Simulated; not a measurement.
# BaAlGeH: response to strain

Aim: deform BaAlGeH (equal xy, yz and zx engineering shear strains of +2 %) and compute stress, forces and field gradients with LAPW, PAW and all-electron datasets made for the crystal.

Computed with an electronic-structure code (DFT PBEsol, scalar-relativistic, unless a step's input says otherwise).

### Step 1. The structure to begin with

The structure is trigonal, space group P3m1 (No. 156). The conventional cell has a = 4.345 Å, b = 4.345 Å, c = 5.216 Å, α = 90.00°, β = 90.00°, γ = 120.00°. Around Ba (site symmetry 3m) lie 3 H at 2.60 Å. Around Al (site symmetry 3m) lie 1 H at 1.73 Å. Ge (site symmetry 3m) is surrounded by 3 Al at 2.55 Å. Around H (site symmetry 3m) lie 1 Al at 1.73 Å.

As a file:

```cif
data_structure
_symmetry_space_group_name_H-M 'P3m1'
_symmetry_Int_Tables_number 156
_cell_length_a 4.3448
_cell_length_b 4.3448
_cell_length_c 5.2161
_cell_angle_alpha 90.000
_cell_angle_beta 90.000
_cell_angle_gamma 120.000
_cell_volume 85.27
loop_
_atom_site_label
_atom_site_type_symbol
_atom_site_symmetry_multiplicity
_atom_site_Wyckoff_symbol
_atom_site_fract_x
_atom_site_fract_y
_atom_site_fract_z
_atom_site_occupancy
Ba1 Ba 1 a 0.00000 0.00000 0.00000 1
Al1 Al 1 c 0.66667 0.33333 0.53950 1
Ge1 Ge 1 b 0.33333 0.66667 0.45510 1
H1 H 1 c 0.66667 0.33333 0.87030 1
```

The file gives the conventional cell by its symmetry; the runs use the cell typed in the input.

Atoms are numbered in the order of the input: Ba1, Al2, Ge3, H4.

### Step 2. After the deformation

Space group P3m1 before, P1 after.

### Step 3. Full-potential LAPW

Contents of input.yaml:

```yaml
crystal:
  lattice:
    - [4.3448392139, 0.0434483921, 0.0434483921]
    - [-2.1347921956, 3.7410169385, 0.0159032153]
    - [0.0521606, 0.0521606, 5.21606]
  atoms:
    - { symbol: Ba, position: [0.0, 0.0, 0.0] }
    - { symbol: Al, position: [0.6666666667, 0.3333333333, 0.5395] }
    - { symbol: Ge, position: [0.3333333333, 0.6666666667, 0.4551] }
    - { symbol: H, position: [0.6666666667, 0.3333333333, 0.8703] }
kpoints:
  mp_grid: { grid: [8, 8, 6] }
  band_path:
    path:
      - [0.0, 0.0, 0.0]
      - [0.0, -0.5, 0.0]
      - [0.0, 0.0, 0.5]
      - [0.0, 0.0, 0.0]
      - [-0.5, 0.0, 0.0]
      - [-0.5, 0.5, -0.5]
      - [0.0, 0.0, 0.0]
      - [-0.5, 0.0, -0.5]
      - [-0.5, 0.5, 0.0]
    npoints: 5
scf:
  occupations: { method: fermi_dirac, width: 0.02 }
hamiltonian:
  xc: pbesol
  pseudopotentials: { kind: all_electron, lapw: { basis_error: 0.001 } }
output:
  forces: true
  stress: true
  eigenvalues: true
```

Command:

```bash
> dft run input.yaml --threads 1 --pin off --max-ram 4096MiB --backend cpu --events-out ev --progress --plain --runs-dir out
```

Log, cut to the lines that bear on the results:

```text
[...]
Pseudopotentials: kind: all_electron
Pseudopotential: Ba, LAPW, valence charge 28, Koelling and Harmon's equation, gaussian nucleus
Pseudopotential: Al, LAPW, valence charge 11, Koelling and Harmon's equation, gaussian nucleus
Pseudopotential: Ge, LAPW, valence charge 22, Koelling and Harmon's equation, gaussian nucleus
Pseudopotential: H, LAPW, valence charge 1, Koelling and Harmon's equation, gaussian nucleus
Functional definition: PBEsol
[...]
Crystal: 4 atoms, lattice volume = 85.249 Å³
Basis set: ecut = 298.1895725893288 eV, 995 PW (Γ), exchange–correlation at level 2
Bands: 38, of which v1, the nominal top of the filled ones, is band 31 counted from 1 (30 counted from 0)
Symmetry: 1 space group operations
Space group: P1 (ITA 1), of the structure as read, at distance tolerance 4.4e-5 Å
k-points: 196 of 384 (time reversal used)
[...]
SCF iter   1: F=—  HF=-284973.203278 eV  |F-HF|=—  |Δ(HF+E_count)|=         —  Δρ=3.48e-2  dr2=1.36e0  ethr=2.19e-3  ⟨swp⟩=2.0  Hψ=49645  notcnv=0
[...]
the basis was enlarged: its passes take 123.9 KiB over the memory plan, 1 of 1 planned eigensolver slots
[...]
SCF iter   9: F=-284972.676349 eV  HF=-284972.676349 eV  |F-HF|=1.16e-10  |Δ(HF+E_count)|=   2.12e-8  Δρ=3.64e-6  dr2=1.37e-8  ethr=2.43e-10  ⟨swp⟩=3.0  Hψ=22424  notcnv=0
[...]
NSCF: frozen V_eff on 41 k-points
SCF converged after 9 iterations
Free energy (F): -284972.676349 eV
[...]
E sigma→0 (E₀):  -284972.676349 eV
Fermi energy:    10.008185 eV
[...]
--- Forces (eV/Å), atoms counted from 1 ---
  atom   1  Ba     0.04424705    -0.01021046     0.00447686
  atom   2  Al     0.01762995    -0.02139310    -0.08675308
  atom   3  Ge    -0.03874890     0.04525513    -0.05870183
  atom   4  H     -0.02312696    -0.01365045     0.14097013
[...]
--- Stress (GPa, compression-positive) ---
       -0.761697      -0.700610      -0.440325
       -0.700610      -1.440795      -0.781069
       -0.440325      -0.781069      -1.247215
  P = ⅓ Tr σ = -1.1499 GPa (-11.499 kbar)
--- Band table (eV; the first three rows and the last of 196) ---
[...]
```

It took 2.2 min on 1 thread of Intel Xeon 6975P-C (Granite Rapids), shared host; peak memory 1.2 GiB.

In short: pressure -1.15 GPa; gap 0.70 eV; largest force 0.144 eV/Å.

### Step 4. Frozen-core PAW

Contents of input.yaml:

```yaml
crystal:
  lattice:
    - [4.3448392139, 0.0434483921, 0.0434483921]
    - [-2.1347921956, 3.7410169385, 0.0159032153]
    - [0.0521606, 0.0521606, 5.21606]
  atoms:
    - { symbol: Ba, position: [0.0, 0.0, 0.0] }
    - { symbol: Al, position: [0.6666666667, 0.3333333333, 0.5395] }
    - { symbol: Ge, position: [0.3333333333, 0.6666666667, 0.4551] }
    - { symbol: H, position: [0.6666666667, 0.3333333333, 0.8703] }
kpoints:
  mp_grid: { grid: [8, 8, 6] }
scf:
  occupations: { method: fermi_dirac, width: 0.02 }
hamiltonian:
  xc: pbesol
  pseudopotentials: { kind: paw }
output:
  forces: true
  stress: true
  eigenvalues: true
  efg: { contact_densities: true }
  write_density: true
  write_potential: true
  elf: true
  volumetric_format: npy
```

Command:

```bash
> dft run input.yaml --threads 1 --pin off --max-ram 4096MiB --backend cpu --events-out ev --progress --plain --runs-dir out
```

Log, cut to the lines that bear on the results:

```text
Ba: output.efg is read without spin–orbit coupling, which moves field gradients at and beside such atoms by some per cent and up to a factor of two; PAW files take it under magnetization.noncollinear and magnetization.spin_orbit
[...]
Pseudopotentials: kind: paw
Pseudopotential: Ba, paw, valence charge 10, recommended cutoff 420 eV (normal)
Pseudopotential: Al, paw, valence charge 3, recommended cutoff 420 eV (normal)
Pseudopotential: Ge, paw, valence charge 14, recommended cutoff 420 eV (normal)
Pseudopotential: H, paw, valence charge 1, recommended cutoff 420 eV (normal)
[... 1 set-up line as earlier in the session ...]
[...]
Crystal: 4 atoms, lattice volume = 85.249 Å³
Basis set: ecut = 420 eV, 1677 PW (Γ), exchange–correlation on 60×60×72 points (8 copies of the dense FFT grid, shifted against one another)
[...]
  P = ⅓ Tr σ = -1.1449 GPa (-11.449 kbar)
--- PAW observables at the nuclei: V_zz in 10²¹ V/m², potentials from the cell's mean, atoms counted from 1 ---
  atom   1  Ba V_zz =    +3.893834   η = 0.4273   by run symmetry: allowed
            electrostatic potential = -9622.536834 V   contact ρ = 2062639.655349 e/Å³
  atom   2  Al V_zz =    +0.655607   η = 0.4076   by run symmetry: allowed
            electrostatic potential = -1229.888111 V   contact ρ = 10043.740200 e/Å³
  atom   3  Ge V_zz =    -3.464319   η = 0.3818   by run symmetry: allowed
            electrostatic potential = -4322.524506 V   contact ρ = 209845.956660 e/Å³
  atom   4  H  V_zz =    +0.500802   η = 0.0252   by run symmetry: allowed
            electrostatic potential = -43.908475 V   contact ρ = 2.787618 e/Å³
--- Band table (eV; the first three rows and the last of 196) ---
  k-point 0: bands = ["-19.6469", "-15.7499", "-15.7486", "-15.7085", "-15.7064", "-15.7036", "-5.0354", "-4.6670", "-4.6556", "-1.6878", "3.3065", "6.8023", "7.0705", "7.2214", "8.6818", "10.7413", "10.8590", "11.6702"]
[...]
```

Wall time 20 s (1 thread of Intel Xeon 6975P-C (Granite Rapids), shared host); peak memory 0.66 GiB.

Read from it: pressure -1.14 GPa; gap on the k mesh 0.70 eV; largest force 0.148 eV/Å; Vzz Ba1 3.89 (η = 0.43), Al2 0.66 (η = 0.41), Ge3 -3.46 (η = 0.38), H4 0.50 (η = 0.03) (10²¹ V/m²).

Density in a lattice plane of the grid's cell (edges 4.35 and 5.22 Å, at 0.333 of the third edge), which holds Al and H.

Ten even steps from ' ' (0.05 e/Å³) to '@' (1.45 e/Å³):
```
  ..........          ..::----::..      
      ....          ..::++%%##==::..    
                    ..--**@@@@++::..    
                    ..::==++++--::..    
                    ....::----::..      
                    ..............      
                                        
                ....                ..  
..          ........              ......
......................            ......
......................            ......
                  ....            ..    
                                        
                                        
                                        
                                        
                                        
      ....                              
  ..........                            
  ..........            ......          
```
Columns run along the first of these edges and rows up along the second, over one cell in 20 and 20 even steps from the bottom left corner. Atoms in the plane (fractional): Al at (0.67, 0.54), H at (0.67, 0.87).

ELF in the same plane.

Ten even steps from ' ' (0.03) to '@' (1.00):
```
..--==++++==::..  ..++@@@@@@@@@@##--..  
..::------::..    --##@@@@@@@@@@@@++..  
    ........      --%%@@@@@@@@@@@@**::  
                ..--##@@@@@@@@@@%%**::  
..          ......--**%%@@@@@@@@##++::..
::::::::::::::::----==**##%%%%##++==--::
====================--::::::::::----====
++++++==++++++****++--          ..--++**
**++++++++++****##**--    ::..  ..==**##
****++====++****####==..  ....  ::++####
**++++====++++**####**--      ..--**####
**++======++++********++--..::--++******
++============++++++++++========++++++++
----------------==========----========--
............::::::::::::::::::::::::::::
      ..          ................      
    ........                            
..::::----::..        ....::....        
::--======--::..    ..--++**++==::      
::==++++++==::..    --##@@@@@@%%++..    
```
Columns run along the first of these edges and rows up along the second, over one cell in 20 and 20 even steps from the bottom left corner. Atoms in the plane (fractional): Al at (0.67, 0.54), H at (0.67, 0.87).

Both are smooth fields of the valence electrons: close to the nuclei they are not physical.

Maxima of ELF outside the ion cores: 1.00 at H; 0.88 on the Al–Ge line, 1.0 Å from Al; 0.78 beside Ge, off the lines to its neighbours, 1.4 Å from Ge.

### Step 5. All-electron PAW on datasets made for the crystal

input.yaml: that of step 4 with these lines changed.

```diff
@@ -16,3 +16,3 @@
   xc: pbesol
-  pseudopotentials: { kind: paw }
+  pseudopotentials: { kind: all_electron, datasets: crystal }
 output:
@@ -22,5 +22 @@
   efg: { contact_densities: true }
-  write_density: true
-  write_potential: true
-  elf: true
-  volumetric_format: npy
```

Command:

```bash
> dft run input.yaml --threads 1 --pin off --max-ram 4096MiB --backend cpu --events-out ev --progress --plain --runs-dir out
```

Log:

```text
hamiltonian.pseudopotentials.datasets: crystal makes datasets for this crystal and solves the spheres of its atoms anew in each pass: cutoff 260.0 eV, the density's 1560.0 eV; for an error of 0.50 meV an atom under PBE, 2.0 meV for the cell; an energy difference from a run of another recipe may be off by several times the error for the cell, under r2SCAN by more, where some 0.1 meV an atom stays at smaller errors; H in spheres of 0.751 Å, 1 of its electrons in bands; Al in spheres of 0.968 Å, 3 of its electrons in bands, 8 on its site; Ge in spheres of 1.376 Å, 14 of its electrons in bands; Ba in spheres of 1.376 Å, 10 of its electrons in bands; only band paths and densities of states list, in semicore columns, the levels of the semicore shells that are solved separately: 2s of Al, 2p of Al
Ba: output.efg is read without spin–orbit coupling, which moves field gradients at and beside such atoms by some per cent and up to a factor of two; PAW files take it under magnetization.noncollinear and magnetization.spin_orbit
Engine: dft
[... 1 set-up line as earlier in the session ...]
Pseudopotential: Ba, paw, valence charge 10, recommended cutoff 260 eV (normal), Koelling and Harmon's equation, gaussian nucleus
Pseudopotential: Al, paw, valence charge 11, recommended cutoff 260 eV (normal), Koelling and Harmon's equation, gaussian nucleus
Pseudopotential: Ge, paw, valence charge 14, recommended cutoff 260 eV (normal), Koelling and Harmon's equation, gaussian nucleus
Pseudopotential: H, paw, valence charge 1, recommended cutoff 260 eV (normal), Koelling and Harmon's equation, gaussian nucleus
[... 1 set-up line as earlier in the session ...]
  exchange = pbesol_x
  correlation = pbesol_c
Crystal: 4 atoms, lattice volume = 85.249 Å³
Basis set: ecut = 260 eV, 801 PW (Γ), exchange–correlation on 60×60×72 points (8 copies of the dense FFT grid, shifted against one another)
Bands: 18, of which v1, the nominal top of the filled ones, is band 14 counted from 1 (13 counted from 0)
[... 2 set-up lines as earlier in the session ...]
k-points: 196 of 384 (time reversal used)
Non-local potential: Ba, projectors of the file, l = 0: 2, l = 1: 2, l = 2: 2, l = 3: 2
Non-local potential: Al, projectors of the file, l = 0: 1, l = 1: 1
Non-local potential: Ge, projectors of the file, l = 0: 1, l = 1: 1, l = 2: 2
Non-local potential: H, projectors of the file, l = 0: 1, l = 1: 1
PAW form: soft (Blöchl's): semilocal exchange-correlation on the pseudo side does not see the compensation charge
PAW one-centre angular grid: Ba, 194 points (default); XC on its mesh's 1851 points in the sphere
PAW one-centre angular grid: Al, 110 points (default); XC on its mesh's 1887 points in the sphere
PAW one-centre angular grid: Ge, 590 points (default); XC on its mesh's 1911 points in the sphere
PAW one-centre angular grid: H, 110 points (default); XC on its mesh's 2063 points in the sphere
Initial density: superposition of atomic densities (neutral atoms: chi_scale 0, normalization atom)
Initial wavefunctions: pseudopotential atomic-orbital guess
Functional: x = pbesol(κ = 0.804, μ = 0.12345679012345678), c = pbesol(β = 0.046)
iter 1 solved again at ethr=5.54e-3 eV; its pass at ethr=1.00e-1 eV (dr2=1.55e0 eV) is discarded
SCF iter   1: F=—  HF=-284973.107303 eV  |F-HF|=—  |Δ(HF+E_count)|=         —  Δρ=3.96e-2  dr2=1.57e0  ethr=5.54e-3  ⟨swp⟩=4.2  Hψ=19586  notcnv=0
preconditioner: auto → Resta (q_TF=auto, 2.266 Å⁻¹)  ε∞=3.6  [insulator: Δε(μ)=0.951 eV  Ē_g=10.030 eV  σ=0.020 eV  W_gap=1.00  n_scr=20 (ndim 8)  ℏωp=16.1 eV  f_vac=0.000  D(μ)=0.00/eV (n_scr^D=0)  ε∞_Penn≈3.6]
SCF iter   2: F=—  HF=-284972.767560 eV  |F-HF|=—  |Δ(HF+E_count)|=   3.40e-1  Δρ=1.93e-2  dr2=3.90e-1  ethr=5.54e-3  ⟨swp⟩=3.0  Hψ=7501  notcnv=0  defer=4
iter 3 solved again at ethr=2.57e-5 eV; its pass at ethr=1.39e-3 eV (dr2=7.21e-3 eV) is discarded
SCF iter   3: F=—  HF=-284972.676988 eV  |F-HF|=—  |Δ(HF+E_count)|=   9.06e-2  Δρ=3.25e-3  dr2=7.38e-3  ethr=2.57e-5  ⟨swp⟩=4.7  Hψ=19596  notcnv=0  defer=164
SCF iter   4: F=—  HF=-284972.677614 eV  |F-HF|=—  |Δ(HF+E_count)|=   6.26e-4  Δρ=1.52e-3  dr2=1.72e-3  ethr=2.57e-5  ⟨swp⟩=2.7  Hψ=7168  notcnv=0  defer=77
SCF iter   5: F=—  HF=-284972.677779 eV  |F-HF|=—  |Δ(HF+E_count)|=   1.64e-4  Δρ=7.08e-4  dr2=4.42e-4  ethr=6.15e-6  ⟨swp⟩=2.3  Hψ=7521  notcnv=0  defer=69
SCF iter   6: F=—  HF=-284972.677883 eV  |F-HF|=—  |Δ(HF+E_count)|=   1.05e-4  Δρ=2.72e-4  dr2=7.16e-5  ethr=1.58e-6  ⟨swp⟩=2.2  Hψ=6403  notcnv=0  defer=36
SCF iter   7: F=—  HF=-284972.677909 eV  |F-HF|=—  |Δ(HF+E_count)|=   2.58e-5  Δρ=1.12e-4  dr2=1.20e-5  ethr=2.56e-7  ⟨swp⟩=3.1  Hψ=6860  notcnv=0  defer=33
SCF iter   8: F=—  HF=-284972.677914 eV  |F-HF|=—  |Δ(HF+E_count)|=   4.38e-6  Δρ=2.17e-5  dr2=4.69e-7  ethr=4.28e-8  ⟨swp⟩=3.1  Hψ=7016  notcnv=0  defer=26
SCF iter   9: F=-284972.677914 eV  HF=-284972.677914 eV  |F-HF|=7.57e-10  |Δ(HF+E_count)|=   2.40e-7  Δρ=4.00e-6  dr2=1.47e-8  ethr=1.67e-9  ⟨swp⟩=4.0  Hψ=8441  notcnv=0  defer=23
SCF 1 converged in 9 iterations: F = -284972.677911 eV  dr2 = 1.47e-8
  Residual-converged pass: ⟨swp⟩=4.6  Hψ=11790  notcnv=0  max |occ|·‖R‖ = 6.6e-6 eV (tolerance 6.7e-6 eV)  dr2=1.49e-8  dr2_onsite=1.19e-8  max |Δocc| = 1.5e-12
SCF converged after 9 iterations
Free energy (F): -284972.677911 eV
Harris-Foulkes:  -284972.677911 eV  (|F-HF|=7.57e-10)
Internal energy: -284972.677911 eV  (E = F + TS)
E sigma→0 (E₀):  -284972.677911 eV
Past the cutoff: the bands carry plane waves up to 1.75 times it, of which those up to 1.5 times it add -0.000271 eV an atom, each by itself; the spheres take 0.000155 eV an atom off the energy for waves past 1.75 times it
By the cutoff:   a pressure is off by up to 0.006 GPa (1.2 times the spheres' own share and the shells' term, over an atom's volume, and 0.004 GPa: a bound that held against runs at twice the plane waves)
Past the cutoffs: a stress includes 0.0018 GPa for waves and charges beyond them, in addition to the slope of what the spheres take
In the spheres:  the bands' charges fall short by 2.7e-7 e at most (sound up to 1e-3), those of shells solved beside the bands by 1.9e-7 e (sound up to 5e-4)
Fermi energy:    10.008193 eV
--- Per-component energies (eV) ---
  The terms above E_closure are by the made datasets' own strengths, without shells solved beside the bands.
--- Forces (eV/Å), atoms counted from 1 ---
  atom   1  Ba     0.04423242    -0.01020019     0.00441820
  atom   2  Al     0.01763001    -0.02139594    -0.08682895
  atom   3  Ge    -0.03875113     0.04525651    -0.05874318
  atom   4  H     -0.02311100    -0.01366229     0.14114411
  max |Σ_I F_I| component: 9.82e-6 eV/Å
--- Stress (GPa, compression-positive) ---
       -0.764858      -0.700567      -0.440353
       -0.700567      -1.443820      -0.781013
       -0.440353      -0.781013      -1.250216
  P = ⅓ Tr σ = -1.1530 GPa (-11.530 kbar)
  It holds what live shells' own plane waves past their cutoff add
--- PAW observables at the nuclei: V_zz in 10²¹ V/m², potentials from the cell's mean, atoms counted from 1 ---
  atom   1  Ba V_zz =    +3.926721   η = 0.4273   by run symmetry: allowed
            electrostatic potential = -9620.215334 V   contact ρ = 2062257.120916 e/Å³
  atom   2  Al V_zz =    +0.694439   η = 0.3787   by run symmetry: allowed
            electrostatic potential = -1228.476780 V   contact ρ = 10049.812102 e/Å³
  atom   3  Ge V_zz =    -3.487197   η = 0.3775   by run symmetry: allowed
            electrostatic potential = -4320.886301 V   contact ρ = 209914.047058 e/Å³
  atom   4  H  V_zz =    +0.490072   η = 0.0190   by run symmetry: allowed
            electrostatic potential = -43.926514 V   contact ρ = 2.791652 e/Å³
--- Band table (eV; the first three rows and the last of 196) ---
  k-point 0: bands = ["-17.5483", "-13.6465", "-13.6452", "-13.6077", "-13.6059", "-13.6039", "-2.9368", "-2.5687", "-2.5573", "0.4094", "5.4047", "8.9009", "9.1694", "9.3202", "10.7815", "12.8426"]
  k-point 1: bands = ["-17.5474", "-13.6465", "-13.6452", "-13.6078", "-13.6059", "-13.6038", "-3.0167", "-2.5666", "-2.5552", "0.6059", "5.1728", "9.0519", "9.2458", "9.3934", "10.8675", "12.3273"]
  k-point 2: bands = ["-17.5458", "-13.6465", "-13.6452", "-13.6078", "-13.6059", "-13.6038", "-3.1605", "-2.5625", "-2.5509", "1.0233", "4.6900", "9.3877", "9.4369", "9.5628", "11.0067", "11.7631"]
  k-point 195: bands = ["-17.4957", "-13.6470", "-13.6421", "-13.6081", "-13.6064", "-13.6017", "-3.2227", "-2.9038", "-2.6952", "1.8303", "4.3177", "6.4247", "7.9843", "8.8971", "11.2416", "13.2068"]
```

Wall time 46 s (1 thread of Intel Xeon 6975P-C (Granite Rapids), shared host); peak memory 1.7 GiB.

Read from it: pressure -1.15 GPa; gap on the k mesh 0.70 eV; largest force 0.144 eV/Å; Vzz Ba1 3.93 (η = 0.43), Al2 0.69 (η = 0.38), Ge3 -3.49 (η = 0.38), H4 0.49 (η = 0.02) (10²¹ V/m²).

### Step 6. Stress and forces compared

Stress (GPa, compression positive):

| method | xx | yy | zz | yz | xz | xy |
| --- | --- | --- | --- | --- | --- | --- |
| LAPW | -0.76 | -1.44 | -1.25 | -0.78 | -0.44 | -0.70 |
| PAW | -0.76 | -1.44 | -1.24 | -0.78 | -0.44 | -0.70 |
| crystal datasets | -0.76 | -1.44 | -1.25 | -0.78 | -0.44 | -0.70 |

Forces (eV/Å):

| atom | LAPW x | LAPW y | LAPW z | PAW x | PAW y | PAW z | crystal datasets x | crystal datasets y | crystal datasets z |
| --- | --- | --- | --- | --- | --- | --- | --- | --- | --- |
| Ba1 | 0.044 | -0.010 | 0.004 | 0.044 | -0.010 | 0.004 | 0.044 | -0.010 | 0.004 |
| Al2 | 0.018 | -0.021 | -0.087 | 0.018 | -0.021 | -0.091 | 0.018 | -0.021 | -0.087 |
| Ge3 | -0.039 | 0.045 | -0.059 | -0.039 | 0.045 | -0.058 | -0.039 | 0.045 | -0.059 |
| H4 | -0.023 | -0.014 | 0.141 | -0.023 | -0.014 | 0.145 | -0.023 | -0.014 | 0.141 |

```
          method  pressure (GPa)  gap on the k mesh (eV)  largest force (eV/Å)  Vzz Ba1 (10²¹ V/m²)  Vzz Al2 (10²¹ V/m²)  Vzz Ge3 (10²¹ V/m²)  SCF cycles, by the record's count
            LAPW           -1.15                    0.70                 0.144                    –                    –                    –                                  9
             PAW           -1.14                    0.70                 0.148                 3.89                 0.66                -3.46                                  6
crystal datasets           -1.15                    0.70                 0.144                 3.93                 0.69                -3.49                                  9
```

### Step 7. Results

| quantity | value |
| --- | --- |
| pressure | LAPW -1.15, PAW -1.14, crystal datasets -1.15 GPa |
| largest shear or deviatoric stress (LAPW) | 0.78 GPa |

What this shows: The largest part of the stress beyond the pressure is 0.78 GPa in size, in the yz component; the atoms are carried along and not relaxed. No run of the undeformed cell stands beside it, so pressure and stress hold what the given cell had before the change, as far as its symmetry allows. PAW: stress within 0.01 GPa of LAPW, forces within 5 meV/Å. Crystal datasets: stress within 0.01 GPa of LAPW, forces within 1 meV/Å. Spin-orbit coupling is left out, though the cell holds Ba; in elements this heavy it can shift bands and gaps by tenths of an eV.
